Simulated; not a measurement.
A first try at a formation energy from the elements of KScO3 and its elements, using the program through its Python package.

Script `formation_ksco3.py`:
```python
from collections import Counter

import dft
import numpy as np

PHASES = {
    "KScO3": (
        [(4.210657, 0.0, 0.0), (0.0, 4.210657, 0.0), (0.0, 0.0, 4.210657)],
        [
            ("K", (0.0, 0.0, 0.0)),
            ("Sc", (0.5, 0.5, 0.5)),
            ("O", (0.5, 0.5, 0.0)),
            ("O", (0.5, 0.0, 0.5)),
            ("O", (0.0, 0.5, 0.5)),
        ],
    ),
    "K": (
        [(-2.6125, 2.6125, 2.6125), (2.6125, -2.6125, 2.6125), (2.6125, 2.6125, -2.6125)],
        [
            ("K", (0.0, 0.0, 0.0)),
        ],
    ),
    "Sc": (
        [(3.309, 0.0, 0.0), (-1.6545, 2.865678, 0.0), (0.0, 0.0, 5.2733)],
        [
            ("Sc", (1 / 3, 2 / 3, 0.25)),
            ("Sc", (2 / 3, 1 / 3, 0.75)),
        ],
    ),
    "O2": (
        [(9.0, 0.0, 0.0), (0.0, 9.5, 0.0), (0.0, 0.0, 10.0)],
        [
            ("O", (0.5, 0.5, 0.4385)),
            ("O", (0.5, 0.5, 0.5615)),
        ],
    ),
}


def build(vectors, sites):
    crystal = dft.Crystal(lattice=dft.Lattice.of(vectors))
    for symbol, position in sites:
        crystal = crystal.atom(symbol, position)
    return crystal

GASES = {"O2"}


def compute(name, crystal):
    calc = crystal.calculation()
    calc = calc.basis(420)
    calc = calc.scf(tolerance=1e-09)
    calc = calc.functional("pbesol")
    calc = calc.kpoints(spacing=0.14)
    calc = calc.occupations("fermi_dirac", width=0.05)
    calc = calc.stress()
    if name in GASES:
        return calc.kpoints(1, 1, 1).relax(force_tolerance=0.02, max_steps=30).run(threads=1, pin="off")
    calc = calc.relax(force_tolerance=0.02, max_steps=30, cell=True)
    return calc.run(threads=1, pin="off")


def counts(outcome):
    return Counter(site.symbol for site in outcome.lattice.sites)

def formation_energy(outcome, mu):
    n = counts(outcome)
    return (outcome.report["energy_sigma0_ev"] - sum(k * mu[element] for element, k in n.items())) / sum(n.values())


def volume_per_atom(outcome):
    return abs(np.linalg.det(outcome.lattice.cell_ang)) / len(outcome.lattice.sites)

phases = {name: build(*cell) for name, cell in PHASES.items()}

done = {name: compute(name, crystal) for name, crystal in phases.items()}

references = {"K": "K", "Sc": "Sc", "O": "O2"}
mu = {element: done[name].report["energy_sigma0_ev"] / len(done[name].lattice.sites) for element, name in references.items()}

target = done["KScO3"]
heat = formation_energy(target, mu)
n = counts(target)
print("cell content:", dict(n), " volume", round(volume_per_atom(target), 3), "A^3/atom")
print("formation energy", round(heat, 4), "eV/atom,", round(heat * sum(n.values()), 4), "eV per cell")
print("bound against the elements" if heat < 0 else "unbound against the elements")
```

```console
$ python formation_ksco3.py
DeckWarning: relax.cell: scf.convergence.dr2_threshold = 1e-9 eV is looser than the 5e-10 eV advised for a relaxation that steers and ends on the stress (1e-10 eV for each atom of the cell: 5). What [...]
DeckWarning: relax.cell: scf.convergence.dr2_threshold = 1e-9 eV is looser than the 1e-10 eV advised for a relaxation that steers and ends on the stress (1e-10 eV for each atom of the cell: 1). What [...]
DeckWarning: relax.cell: scf.convergence.dr2_threshold = 1e-9 eV is looser than the 2e-10 eV advised for a relaxation that steers and ends on the stress (1e-10 eV for each atom of the cell: 2). What [...]
DeckWarning: output.stress: scf.convergence.dr2_threshold = 1e-9 eV is looser than the 2e-10 eV advised for a printed stress (1e-10 eV for each atom of the cell: 2). What an SCF threshold leaves in a [...]
cell content: {<Element.K: 'K'>: 1, <Element.SC: 'Sc'>: 1, <Element.O: 'O'>: 3}  volume 14.119 A^3/atom
formation energy -2.2053 eV/atom, -11.0267 eV per cell
bound against the elements
```
(Warnings from the package without file and line, shortened.)

No error stopped it. What is wrong with the input all the same?

The fault: the O2 molecule is run without spin, though its ground state is a triplet. Mended:

```diff
--- before
+++ after
@@ -45,2 +45,4 @@
 
+POLARISED = {"O2"}
+
 GASES = {"O2"}
@@ -56,2 +58,4 @@
     calc = calc.stress()
+    if name in POLARISED:
+        calc = calc.spin("collinear")
     if name in GASES:
@@ -74,2 +78,3 @@
 phases = {name: build(*cell) for name, cell in PHASES.items()}
+phases["O2"] = phases["O2"].moments(O=1.0)
```

The mended script runs so:

```console
$ python formation_ksco3.py
DeckWarning: relax.cell: scf.convergence.dr2_threshold = 1e-9 eV is looser than the 5e-10 eV advised for a relaxation that steers and ends on the stress (1e-10 eV for each atom of the cell: 5). What an SCF threshold leaves in a stress goes as its square root, and in the free energy as the threshold itself, and one threshold admits the most on a small cell: of the crystals measured, under no hybrid functional and no lock of the moments, on runs that ended without the residual-converged pass, on [...]
DeckWarning: relax.cell: scf.convergence.dr2_threshold = 1e-9 eV is looser than the 1e-10 eV advised for a relaxation that steers and ends on the stress (1e-10 eV for each atom of the cell: 1). What an SCF threshold leaves in a stress goes as its square root, and in the free energy as the threshold itself, and one threshold admits the most on a small cell: of the crystals measured, under no hybrid functional and no lock of the moments, on runs that ended without the residual-converged pass, on [...]
DeckWarning: relax.cell: scf.convergence.dr2_threshold = 1e-9 eV is looser than the 2e-10 eV advised for a relaxation that steers and ends on the stress (1e-10 eV for each atom of the cell: 2). What an SCF threshold leaves in a stress goes as its square root, and in the free energy as the threshold itself, and one threshold admits the most on a small cell: of the crystals measured, under no hybrid functional and no lock of the moments, on runs that ended without the residual-converged pass, on [...]
DeckWarning: output.stress: scf.convergence.dr2_threshold = 1e-9 eV is looser than the 2e-10 eV advised for a printed stress (1e-10 eV for each atom of the cell: 2). What an SCF threshold leaves in a stress goes as its square root, and in the free energy as the threshold itself, and one threshold admits the most on a small cell: of the crystals measured, under no hybrid functional and no lock of the moments, on runs that ended without the residual-converged pass, on stresses that held no [...]
cell content: {<Element.K: 'K'>: 1, <Element.SC: 'Sc'>: 1, <Element.O: 'O'>: 3}  volume 14.119 A^3/atom
formation energy -1.8902 eV/atom, -9.4508 eV per cell
bound against the elements
```
(Warnings from the package without file and line, shortened.)

Caveats:
- The magnetic order follows from the starting moments and needn't be the lowest.
- The cells come from databases of deposited and of computed structures, and not all need be stable phases.
- The compound is the structure given, not necessarily its lowest; energies are at zero temperature, with no correction for gases. Magnetic phases start from parallel moments and may not end in their lowest magnetic state. A semilocal functional's error on such energies is often 0.05 to 0.1 eV an atom, and 0.1 to 0.3 eV against gases such as O2 or F2.
- Timing: 2 min on 1 thread of Arm Neoverse V1, on a shared host, peak memory 0.84 GiB.
